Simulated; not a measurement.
# C3NNa: geometry at several levels, part 2 of 2

Wanted for C3NNa: geometry at several levels.

Gaussian bases. Earlier steps stand in the parts before.

### Step 6. Relaxation, PBE-D4/def2-SVP

The input, input.yaml:

```yaml
crystal:
  periodic: [false, false, false]
  atoms:
    - { symbol: "N", position_ang: [0.0, 0.0, -2.71806694] }
    - { symbol: C, position_ang: [0.0, 0.0, -1.53551541] }
    - { symbol: C, position_ang: [0.0, 0.0, -0.16285575] }
    - { symbol: C, position_ang: [0.0, 0.0, 1.08852505] }
    - { symbol: Na, position_ang: [0.0, 0.0, 3.32790306] }
basis:
  gaussian: { orbitals: def2-SVP }
hamiltonian:
  xc: pbe
  dispersion: d4
relax:
  f_tol: 0.002
  max_steps: 150
```

On the command line:

```
$ dft run input.yaml --threads 2 --pin off --max-ram 5120MiB --backend cpu --events-out ev --progress --plain --runs-dir out
```

Output:

```text
Warning: RAYON_NUM_THREADS=2 ignored (pool sized by the plan → 2); use --threads N
The last accepted step is kept in <dir> (removed where the run ends without a failure and the disk answers)
Engine: dft, x86_64-unknown-linux-gnu
Functional definition: PBE
  parameter kappa = 0.804
  parameter beta = 0.06672455060314922
  exchange = pbe_x(kappa = kappa, mu = beta*pi^2/3)
  correlation = pbe_c(beta = beta)
821 factors; their error is unknown
mean field evaluation 1: about -8994.0526 eV, gradient 4.9e1 eV
mean field evaluation 2: about -8951.2810 eV, gradient 9.9e1 eV
mean field evaluation 4: about -8998.9759 eV, gradient 2.8e1 eV
mean field evaluation 8: about -9001.0704 eV, gradient 3.3e-1 eV
mean field evaluation 16: about -9001.0059 eV, gradient 5.8e-5 eV
mean field -9001.00589114 eV, -330.7808653984 hartree, gradient 5.8e-5 eV, S^2 0.000000; 0 other end points of the search recorded, 0 dependent functions left out
the calculation of the forces begins
reference -9001.00593484 eV, -330.7808670043 hartree; 18, 18 occupied and 53, 53 virtual orbitals, 821 factors
relax step   1: F+E_penalty+E_count = -9001.10243896 eV  Δ(F+E_penalty+E_count) = +0.000e0 eV  max|allowed force component| = 1.172e-2 eV/Å  Δτ_max = 0.0000 Å  (28 SCF iters, accepted)
these checks for a lower state are left out or cut short: starts, cluster_reference, orbital_swaps, neighbouring_geometries, increment
821 factors; their error is unknown
mean field -9001.00590015 eV, -330.7808657294 hartree, gradient 1.3e-5 eV, S^2 0.000000; 0 other end points of the search recorded, 0 dependent functions left out
the calculation of the forces begins
reference -9001.00594385 eV, -330.7808673356 hartree; 18, 18 occupied and 53, 53 virtual orbitals, 821 factors
relax step   2: F+E_penalty+E_count = -9001.10244282 eV  Δ(F+E_penalty+E_count) = -3.857e-6 eV  max|allowed force component| = 2.416e-3 eV/Å  Δτ_max = 0.0007 Å  (20 SCF iters, accepted)
these checks for a lower state are left out or cut short: starts, cluster_reference, orbital_swaps, neighbouring_geometries, increment
821 factors; their error is unknown
mean field -9001.00590085 eV, -330.7808657554 hartree, gradient 1.7e-5 eV, S^2 0.000000; 0 other end points of the search recorded, 0 dependent functions left out
the calculation of the forces begins
reference -9001.00594456 eV, -330.7808673616 hartree; 18, 18 occupied and 53, 53 virtual orbitals, 821 factors
relax step   3: F+E_penalty+E_count = -9001.10244294 eV  Δ(F+E_penalty+E_count) = -1.210e-7 eV  max|allowed force component| = 2.063e-4 eV/Å  Δτ_max = 0.0001 Å  (19 SCF iters, accepted)
821 factors; their error is unknown
mean field evaluation 32: about -9000.1582 eV, gradient 1.7e1 eV
mean field -9001.00590085 eV, -330.7808657554 hartree, gradient 1.7e-5 eV, S^2 0.000000; 1 other end points of the search recorded, 0 dependent functions left out
the calculation of the forces begins
reference -9001.00594456 eV, -330.7808673616 hartree; 18, 18 occupied and 53, 53 virtual orbitals, 821 factors
Total energy: -9001.10248664 eV, -330.7844152178 hartree
Atom 0 at    -0.000000     0.000000    -2.718264 Å, force     0.000000    -0.000000    -0.000095 eV/Å
Atom 1 at     0.000000     0.000000    -1.535646 Å, force    -0.000000     0.000000     0.000206 eV/Å
Atom 2 at    -0.000000    -0.000000    -0.163100 Å, force    -0.000000    -0.000000    -0.000120 eV/Å
Atom 3 at     0.000000    -0.000000     1.088286 Å, force     0.000000    -0.000000     0.000025 eV/Å
Atom 4 at    -0.000000     0.000000     3.328714 Å, force    -0.000000     0.000000    -0.000016 eV/Å
Dipole moment:    -0.000000    -0.000000     2.587981 e Å
```

Wall time 2.4 s (2 threads of Intel Xeon Platinum 8488C (Sapphire Rapids), shared host); peak memory 0.15 GiB.

The steps of the relaxation:

```
step  E - E(step 1) (eV)  largest force component (eV/Å)
   1              0.0000                          0.0117
   2              0.0000                          0.0024
   3              0.0000                          0.0002
```

Step 1 is the start.

Before: Bond lengths: N1–C2 1.183 Å, C2–C3 1.373 Å, C3–C4 1.251 Å, C4–Na5 2.239 Å. Angles: N1–C2–C3 180.0°, C2–C3–C4 180.0°, C3–C4–Na5 180.0°.

After: Bond lengths: N1–C2 1.183 Å, C2–C3 1.373 Å, C3–C4 1.251 Å, C4–Na5 2.240 Å. Angles: N1–C2–C3 180.0°, C2–C3–C4 180.0°, C3–C4–Na5 180.0°.

### Step 7. Relaxation, PBE0-D4/def2-TZVPP

This run stands in another session on the same molecule. It ended at:

```xyz
5

N     0.0000    0.0000   -2.6850
C     0.0000    0.0000   -1.5267
C     0.0000    0.0000   -0.1600
C     0.0000    0.0000    1.0674
Na    0.0000    0.0000    3.3042
```

### Step 8. Relaxation, MP2/def2-TZVPP

The input, input.yaml:

```yaml
crystal:
  periodic: [false, false, false]
  atoms:
    - { symbol: "N", position_ang: [0.0, 0.0, -2.68497492] }
    - { symbol: C, position_ang: [0.0, 0.0, -1.52666296] }
    - { symbol: C, position_ang: [0.0, 0.0, -0.15996687] }
    - { symbol: C, position_ang: [0.0, 0.0, 1.06738736] }
    - { symbol: Na, position_ang: [0.0, 0.0, 3.3042074] }
basis:
  gaussian: { orbitals: def2-TZVPP }
correlation:
  method: mp2
relax:
  f_tol: 0.002
  max_steps: 40
```

On the command line:

```
$ dft run input.yaml --threads 2 --pin off --max-ram 5120MiB --backend cpu --events-out ev --progress --plain --runs-dir out
```

Output:

```text
Warning: RAYON_NUM_THREADS=2 ignored (pool sized by the plan → 2); use --threads N
[... 5 set-up lines as earlier in the session ...]
these checks for a lower state are left out or cut short: cluster_reference
1179 factors; integrals over basis functions are off by at most 4.4e-4 eV
mean field evaluation 1: about -8973.7876 eV, gradient 3.3e1 eV
mean field evaluation 2: about -8974.2499 eV, gradient 3.3e1 eV
mean field evaluation 4: about -8977.0083 eV, gradient 5.8e0 eV
mean field evaluation 8: about -8977.1196 eV, gradient 4.2e-1 eV
mean field evaluation 16: about -8977.1202 eV, gradient 3.5e-6 eV
mean field -8977.12017712 eV, -329.9030815985 hartree, gradient 3.5e-6 eV, S^2 0.000000; 0 other end points of the search recorded, 0 dependent functions left out; unrestricted orbitals would lower it
5 core orbitals not correlated: weight in the atoms' cores, before any rotation towards them, 1.000 or more for the frozen orbitals, at most 0.000 for the correlated occupied ones
reference -8977.12017712 eV, -329.9030815985 hartree; 13, 13 occupied and 138, 138 virtual orbitals, 1179 factors
second order -21.75943552 eV of doubles, -0.00000000 eV of singles
the calculation of the forces begins
relax step   1: F+E_penalty+E_count = -8998.87961264 eV  Δ(F+E_penalty+E_count) = +0.000e0 eV  max|allowed force component| = 2.159e0 eV/Å  Δτ_max = 0.0000 Å  (65 SCF iters, accepted)
these checks for a lower state are left out or cut short: starts, cluster_reference, orbital_swaps, neighbouring_geometries, increment
1179 factors; integrals over basis functions are off by at most 4.3e-4 eV
mean field -8976.99903241 eV, -329.8986296125 hartree, gradient 2.6e-6 eV, S^2 0.000000; 0 other end points of the search recorded, 0 dependent functions left out; unrestricted orbitals would lower it
5 core orbitals not correlated: weight in the atoms' cores, before any rotation towards them, 1.000 or more for the frozen orbitals, at most 0.000 for the correlated occupied ones
reference -8976.99903241 eV, -329.8986296125 hartree; 13, 13 occupied and 138, 138 virtual orbitals, 1179 factors
second order -21.91534068 eV of doubles, -0.00000000 eV of singles
the calculation of the forces begins
mean field evaluation 32: about -8976.9990 eV, gradient 2.6e-6 eV
relax step   2: F+E_penalty+E_count = -8998.91437309 eV  Δ(F+E_penalty+E_count) = -3.476e-2 eV  max|allowed force component| = 2.253e-1 eV/Å  Δτ_max = 0.0238 Å  (61 SCF iters, accepted)
these checks for a lower state are left out or cut short: starts, cluster_reference, orbital_swaps, neighbouring_geometries, increment
1179 factors; integrals over basis functions are off by at most 4.3e-4 eV
mean field -8976.97725991 eV, -329.8978294879 hartree, gradient 2.6e-6 eV, S^2 0.000000; 0 other end points of the search recorded, 0 dependent functions left out; unrestricted orbitals would lower it
5 core orbitals not correlated: weight in the atoms' cores, before any rotation towards them, 1.000 or more for the frozen orbitals, at most 0.000 for the correlated occupied ones
reference -8976.97725991 eV, -329.8978294879 hartree; 13, 13 occupied and 138, 138 virtual orbitals, 1179 factors
second order -21.93767405 eV of doubles, -0.00000000 eV of singles
the calculation of the forces begins
relax step   3: F+E_penalty+E_count = -8998.91493396 eV  Δ(F+E_penalty+E_count) = -5.609e-4 eV  max|allowed force component| = 2.272e-2 eV/Å  Δτ_max = 0.0029 Å  (64 SCF iters, accepted)
these checks for a lower state are left out or cut short: starts, cluster_reference, orbital_swaps, neighbouring_geometries, increment
1179 factors; integrals over basis functions are off by at most 4.3e-4 eV
mean field -8976.97593217 eV, -329.8977806943 hartree, gradient 2.6e-6 eV, S^2 0.000000; 0 other end points of the search recorded, 0 dependent functions left out; unrestricted orbitals would lower it
5 core orbitals not correlated: weight in the atoms' cores, before any rotation towards them, 1.000 or more for the frozen orbitals, at most 0.000 for the correlated occupied ones
reference -8976.97593217 eV, -329.8977806943 hartree; 13, 13 occupied and 138, 138 virtual orbitals, 1179 factors
second order -21.93900406 eV of doubles, -0.00000000 eV of singles
the calculation of the forces begins
relax step   4: F+E_penalty+E_count = -8998.91493622 eV  Δ(F+E_penalty+E_count) = -2.268e-6 eV  max|allowed force component| = 2.194e-3 eV/Å  Δτ_max = 0.0001 Å  (62 SCF iters, accepted)
these checks for a lower state are left out or cut short: starts, cluster_reference, orbital_swaps, neighbouring_geometries, increment
1179 factors; integrals over basis functions are off by at most 4.3e-4 eV
mean field evaluation 64: about -8976.9758 eV, gradient 1.4e-2 eV
mean field -8976.97588902 eV, -329.8977791086 hartree, gradient 2.6e-6 eV, S^2 0.000000; 0 other end points of the search recorded, 0 dependent functions left out; unrestricted orbitals would lower it
5 core orbitals not correlated: weight in the atoms' cores, before any rotation towards them, 1.000 or more for the frozen orbitals, at most 0.000 for the correlated occupied ones
reference -8976.97588902 eV, -329.8977791086 hartree; 13, 13 occupied and 138, 138 virtual orbitals, 1179 factors
second order -21.93904723 eV of doubles, -0.00000000 eV of singles
the calculation of the forces begins
relax step   5: F+E_penalty+E_count = -8998.91493625 eV  Δ(F+E_penalty+E_count) = -2.162e-8 eV  max|allowed force component| = 1.666e-3 eV/Å  Δτ_max = 0.0000 Å  (64 SCF iters, accepted)
these checks for a lower state are left out or cut short: cluster_reference
1179 factors; integrals over basis functions are off by at most 4.3e-4 eV
mean field evaluation 96: about -8976.9759 eV, gradient 6.4e-3 eV
mean field -8976.97588902 eV, -329.8977791086 hartree, gradient 2.6e-6 eV, S^2 0.000000; 1 other end points of the search recorded, 0 dependent functions left out; unrestricted orbitals would lower it
5 core orbitals not correlated: weight in the atoms' cores, before any rotation towards them, 1.000 or more for the frozen orbitals, at most 0.000 for the correlated occupied ones
reference -8976.97588902 eV, -329.8977791086 hartree; 13, 13 occupied and 138, 138 virtual orbitals, 1179 factors
second order -21.93904723 eV of doubles, -0.00000000 eV of singles
the calculation of the forces begins
Total energy: -8998.91493625 eV, -330.7040242234 hartree
Atom 0 at    -0.000000    -0.000000    -2.711719 Å, force    -0.000000    -0.000000    -0.000616 eV/Å
Atom 1 at     0.000000    -0.000000    -1.532365 Å, force     0.000000     0.000000    -0.000272 eV/Å
Atom 2 at    -0.000000     0.000000    -0.161612 Å, force     0.000000     0.000000     0.001666 eV/Å
Atom 3 at     0.000000     0.000000     1.083291 Å, force    -0.000000    -0.000000    -0.000362 eV/Å
Atom 4 at    -0.000000    -0.000000     3.322394 Å, force    -0.000000     0.000000    -0.000417 eV/Å
Dipole moment:     0.000000     0.000000     2.669919 e Å
Checks for a lower state left out: cluster_reference
```

It took 23 s on 2 threads of Intel Xeon Platinum 8488C (Sapphire Rapids), shared host; peak memory 0.52 GiB.

Relaxation path:

```
step  E - E(step 1) (eV)  largest force component (eV/Å)
   1              0.0000                          2.1594
   2             -0.0348                          0.2253
   3             -0.0353                          0.0227
   4             -0.0353                          0.0022
   5             -0.0353                          0.0017
```

Step 1 is the start.

Before: Bond lengths: N1–C2 1.158 Å, C2–C3 1.367 Å, C3–C4 1.227 Å, C4–Na5 2.237 Å. Angles: N1–C2–C3 180.0°, C2–C3–C4 180.0°, C3–C4–Na5 180.0°.

After: Bond lengths: N1–C2 1.179 Å, C2–C3 1.371 Å, C3–C4 1.245 Å, C4–Na5 2.239 Å. Angles: N1–C2–C3 180.0°, C2–C3–C4 180.0°, C3–C4–Na5 180.0°.

### Step 9. Geometries side by side

```csv
level,N1–C2 (Å),C2–C3 (Å),C3–C4 (Å),rotational constants (MHz),dipole (D),CPU time
HF/STO-3G,1.1596,1.3995,1.1931,1393.3,12.87,2.5 s
HF/6-31G*,1.1402,1.3872,1.2120,1317.3,13.38,6.7 s
LDA/def2-SVP,1.1763,1.3628,1.2455,1328.5,12.24,3.8 s
PBE-D4/def2-SVP,1.1826,1.3725,1.2514,1303.4,12.43,4.4 s
PBE0-D4/def2-TZVPP,1.1583,1.3667,1.2274,1327.2,12.94,19 s
MP2/def2-TZVPP,1.1794,1.3708,1.2449,1309,12.82,45 s
```

Constants are for the commonest isotopes at the equilibrium geometry; times are CPU times of the relaxations.

### Step 10. Outcome

This closing draws on all 2 parts.

| quantity | value |
| --- | --- |
| N1–C2 at MP2/def2-TZVPP | 1.179 Å |
| C2–C3 at MP2/def2-TZVPP | 1.371 Å |
| C3–C4 at MP2/def2-TZVPP | 1.245 Å |

In words: The N–C distance spreads over 0.042 Å, from HF/6-31G* (shortest) to PBE-D4/def2-SVP. The geometry at MP2/def2-TZVPP gives a rotational constant B of 1309 MHz for the commonest isotopes; measured is 1321.09 MHz (“Discovery of two metallic cyanoacetylides in IRC+10216: HMgCCCN and NaCCCN”, 2023, arxiv:2304.01066), a miss of -0.9 %. Ground-state constants hold zero-point motion. The misses by level: HF/STO-3G +5.5 % (2.5 s); HF/6-31G* -0.3 % (6.7 s); LDA/def2-SVP +0.6 % (3.8 s); PBE-D4/def2-SVP -1.3 % (4.4 s); PBE0-D4/def2-TZVPP +0.5 % (19 s); MP2/def2-TZVPP -0.9 % (45 s).
